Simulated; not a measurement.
**InSb3: a frozen normal mode**

This session takes InSb3 and sets out to trace the energy along mode 17.

Method: DFT PBE+D3(BJ), scalar-relativistic, plane waves, PAW.

4 further runs of the same task are left out: 4 set aside as unsound or not needed. Runs told in other sessions of the task aren't counted.

## (1) Starting point

Symmetry: Pm-3m, No. 221, cubic system. The conventional cell has a = 4.733 Å, b = 4.733 Å, c = 4.733 Å, α = 90.00°, β = 90.00°, γ = 90.00°. In (site symmetry m-3m) is surrounded by 12 Sb at 3.35 Å. Around Sb (site symmetry 4/mmm) lie 8 Sb at 3.35 Å and 4 In at 3.35 Å. Sb (site symmetry 4/mmm) has 4 In at 3.35 Å and 8 Sb at 3.35 Å in its first shell of neighbours.

As a file:

```
CELL_PARAMETERS angstrom
-4.73331 0.00000 0.00000
0.00000 4.73331 4.73331
0.00000 4.73331 -4.73331
ATOMIC_POSITIONS crystal
In 0.00000 0.00000 0.00000
In 0.00000 0.50000 0.50000
Sb 0.50000 0.25000 0.75000
Sb 0.50000 0.75000 0.25000
Sb 0.00000 0.50000 0.00000
Sb 0.00000 0.00000 0.50000
Sb 0.50000 0.75000 0.75000
Sb 0.50000 0.25000 0.25000
```

It goes back to an entry of the Materials Project, which need not be the stable form.

It is built from the cell relaxed beforehand with the same method (26.51 Å³/atom).

## (2) Zero of energy

The cell is repeated 2 times, 8 atoms in all. Reference values: F = -50104.9021 eV; pressure 0.04 GPa; largest force 0.000 eV/Å; gap on the mesh none (metal). It was computed beforehand with the settings of the runs below.

## (3) Next: a frozen normal mode

Mode 17 of the phonon run on this cell, counted from the lowest, is frozen in: each atom moves by x times its row below, so x is the largest displacement.

```
atom      ux     uy     uz
 In1   1.000  0.000  0.000
 In2  -1.000  0.000  0.000
 Sb3   0.000  0.000  0.000
 Sb4   0.000  0.000  0.000
 Sb5   0.000  0.000  0.000
 Sb6   0.000  0.000  0.000
 Sb7   0.000  0.000  0.000
 Sb8   0.000  0.000  0.000
```

## (4) x = -0.200 Å

input.yaml

```yaml
crystal:
  lattice:
    - [-4.7333130259, 0.0, 0.0]
    - [0.0, 4.7333130259, 4.7333130259]
    - [0.0, 4.7333130259, -4.7333130259]
  atoms:
    - { symbol: In, position: [1.0422537024, 0.0, 0.0] }
    - { symbol: In, position: [0.9577462976, 0.5, 0.5] }
    - { symbol: Sb, position: [0.5, 0.25, 0.75] }
    - { symbol: Sb, position: [0.5, 0.75, 0.25] }
    - { symbol: Sb, position: [0.0, 0.5, 0.0] }
    - { symbol: Sb, position: [0.0, 0.0, 0.5] }
    - { symbol: Sb, position: [0.5, 0.75, 0.75] }
    - { symbol: Sb, position: [0.5, 0.25, 0.25] }
basis:
  ecutwfc: 420
kpoints:
  mp_grid: { grid: [10, 8, 8] }
hamiltonian:
  xc: pbe
  dispersion: d3bj
scf:
  occupations: { method: gaussian, width: 0.15 }
output:
  forces: true
  stress: true
  eigenvalues: true
```

The run is started by

```console
$ dft run input.yaml --threads 2 --pin off --max-ram 5120MiB --backend cpu --events-out ev --progress --plain --runs-dir out
```

The log of the run, shortened:

```text
Warning: RAYON_NUM_THREADS=2 ignored (pool sized by the plan → 2); use --threads N
[...]
Pseudopotentials: kind: paw
Pseudopotential: In, paw, valence charge 13, recommended cutoff 420 eV (normal), In.paw
Pseudopotential: Sb, paw, valence charge 15, recommended cutoff 420 eV (normal), Sb.paw
Functional definition: PBE
[...]
Crystal: 8 atoms, lattice volume = 212.093 Å³
Basis set: ecut = 420 eV, 4199 PW (Γ), exchange–correlation on 64×90×90 points (8 copies of the dense FFT grid, shifted against one another)
Bands: 70, of which v1, the nominal top of the filled ones, is band 58 counted from 1 (57 counted from 0)
Symmetry: 16 space group operations
Space group: P4/nmm (ITA 129), of the structure as read, at distance tolerance 6.0e-5 Å
[...]
Entropy (-TS):   -0.041008 eV (-5.126 meV/atom)
Fermi energy:    11.460695 eV
[...]
--- Forces (eV/Å), atoms counted from 1 ---
  atom   1  In     0.41910987     0.00000000     0.00000000
  atom   2  In    -0.41910987    -0.00000000    -0.00000000
  atom   3  Sb     0.00000000    -0.00000000    -0.00000000
  atom   4  Sb     0.00000000     0.00000000     0.00000000
  atom   5  Sb     0.00000000     0.00000000     0.00000000
  atom   6  Sb     0.00000000     0.00000000    -0.00000000
  atom   7  Sb     0.00000000     0.00000000     0.00000000
  atom   8  Sb    -0.00000000    -0.00000000     0.00000000
[...]
--- Stress (GPa, compression-positive) ---
        0.459829      -0.000000       0.000000
       -0.000000       0.245031       0.000000
        0.000000       0.000000       0.245031
  P = ⅓ Tr σ = 0.3166 GPa (3.166 kbar)
--- Band table (eV; the first three rows and the last of 90) ---
[...]
```

It took 32 s on 2 threads of Intel Xeon at 2.70GHz, shared host; peak memory 1.1 GiB.

## (5) At x = 0.150 Å

input.yaml: that of step 4 with these lines changed.

```diff
@@ -6,4 +6,4 @@
   atoms:
-    - { symbol: In, position: [1.0422537024, 0.0, 0.0] }
-    - { symbol: In, position: [0.9577462976, 0.5, 0.5] }
+    - { symbol: In, position: [0.9683097232, 0.0, 0.0] }
+    - { symbol: In, position: [1.0316902768, 0.5, 0.5] }
     - { symbol: Sb, position: [0.5, 0.25, 0.75] }
```

The run is started by

```console
$ dft run input.yaml --threads 2 --pin off --max-ram 5120MiB --backend cpu --events-out ev --progress --plain --runs-dir out
```

The log of the run, shortened:

```text
Warning: RAYON_NUM_THREADS=2 ignored (pool sized by the plan → 2); use --threads N
[...]
Pseudopotentials: kind: paw
Pseudopotential: In, paw, valence charge 13, recommended cutoff 420 eV (normal), In.paw
Pseudopotential: Sb, paw, valence charge 15, recommended cutoff 420 eV (normal), Sb.paw
Functional definition: PBE
[...]
Crystal: 8 atoms, lattice volume = 212.093 Å³
[...]
  atom   5  Sb     0.00000000     0.00000000    -0.00000000
  atom   6  Sb     0.00000000     0.00000000     0.00000000
  atom   7  Sb    -0.00000000     0.00000000     0.00000000
  atom   8  Sb     0.00000000     0.00000000     0.00000000
[...]
--- Stress (GPa, compression-positive) ---
        0.369135      -0.000000       0.000000
       -0.000000       0.107235       0.000000
        0.000000       0.000000       0.107235
  P = ⅓ Tr σ = 0.1945 GPa (1.945 kbar)
--- Band table (eV; the first three rows and the last of 90) ---
[...]
```

Run time: 32 s. Hardware: 2 threads of Intel Xeon at 2.70GHz, shared host; peak memory 1.1 GiB.

## (6) x = -0.100 Å

input.yaml: that of step 5 with these lines changed.

```diff
@@ -6,4 +6,4 @@
   atoms:
-    - { symbol: In, position: [0.9683097232, 0.0, 0.0] }
-    - { symbol: In, position: [1.0316902768, 0.5, 0.5] }
+    - { symbol: In, position: [1.0211268512, 0.0, 0.0] }
+    - { symbol: In, position: [0.9788731488, 0.5, 0.5] }
     - { symbol: Sb, position: [0.5, 0.25, 0.75] }
```

The run is started by

```console
$ dft run input.yaml --threads 2 --pin off --max-ram 5120MiB --backend cpu --events-out ev --progress --plain --runs-dir out
```

The log of the run, shortened:

```text
Warning: RAYON_NUM_THREADS=2 ignored (pool sized by the plan → 2); use --threads N
[...]
Pseudopotentials: kind: paw
Pseudopotential: In, paw, valence charge 13, recommended cutoff 420 eV (normal), In.paw
Pseudopotential: Sb, paw, valence charge 15, recommended cutoff 420 eV (normal), Sb.paw
Functional definition: PBE
[...]
Crystal: 8 atoms, lattice volume = 212.093 Å³
[...]
  atom   5  Sb     0.00000000     0.00000000     0.00000000
  atom   6  Sb     0.00000000     0.00000000    -0.00000000
  atom   7  Sb    -0.00000000    -0.00000000    -0.00000000
  atom   8  Sb    -0.00000000    -0.00000000     0.00000000
[...]
--- Stress (GPa, compression-positive) ---
        0.304213      -0.000000       0.000000
       -0.000000       0.009534       0.000000
        0.000000       0.000000       0.009534
  P = ⅓ Tr σ = 0.1078 GPa (1.078 kbar)
--- Band table (eV; the first three rows and the last of 90) ---
[...]
```

Wall time 33 s (2 threads of Intel Xeon at 2.70GHz, shared host); peak memory 1.1 GiB.

## (7) Variant: mp_grid.shift [0.5, 0.5, 0.5], scf.algorithm direct_min

input.yaml: that of step 6 with these lines changed.

```diff
@@ -17,3 +17,3 @@
 kpoints:
-  mp_grid: { grid: [10, 8, 8] }
+  mp_grid: { grid: [10, 8, 8], shift: [0.5, 0.5, 0.5] }
 hamiltonian:
@@ -23,5 +23,6 @@
   occupations: { method: gaussian, width: 0.15 }
+  algorithm: direct_min
 output:
   forces: true
+  eigenvalues: true
   stress: true
-  eigenvalues: true
```

The run is started by

```console
$ dft run input.yaml --threads 2 --pin off --max-ram 5120MiB --backend cpu --events-out ev --progress --plain --runs-dir out
```

The log of the run, shortened:

```text
Warning: RAYON_NUM_THREADS=2 ignored (pool sized by the plan → 2); use --threads N
[...]
Pseudopotentials: kind: paw
Pseudopotential: In, paw, valence charge 13, recommended cutoff 420 eV (normal), In.paw
Pseudopotential: Sb, paw, valence charge 15, recommended cutoff 420 eV (normal), Sb.paw
Functional definition: PBE
[...]
Crystal: 8 atoms, lattice volume = 212.093 Å³
[...]
  atom   5  Sb     0.00000000     0.00000000     0.00000000
  atom   6  Sb     0.00000000     0.00000000    -0.00000000
  atom   7  Sb     0.00000000    -0.00000000    -0.00000000
  atom   8  Sb     0.00000000     0.00000000     0.00000000
[...]
--- Stress (GPa, compression-positive) ---
       -0.119101      -0.000000       0.000000
       -0.000000       0.220104       0.000000
        0.000000       0.000000       0.220104
  P = ⅓ Tr σ = 0.1070 GPa (1.070 kbar)
--- Band table (eV; the first three rows and the last of 50) ---
[...]
```

Wall time 80 s (2 threads of Intel Xeon at 2.70GHz, shared host); peak memory 1.9 GiB.

```tsv
run	ending	energy change	pressure (GPa)	gap (eV)	force (eV/Å)	cycles	time
step 6	converged	0	0.1	0.00	0.20	7	33 s
variant	converged	+1.7 meV/atom	0.1	0.00	0.20	6	80 s
```

Changing the k-point mesh and solver moves the energy by +1.7 meV/atom. Sampling errors of the energy have no fixed sign. The other settings changed steer the path, not the converged energy, so the shift is the mesh's. Cost: 6 SCF cycles against 7, 80 s against 33 s.

[end of part 1 of 3]
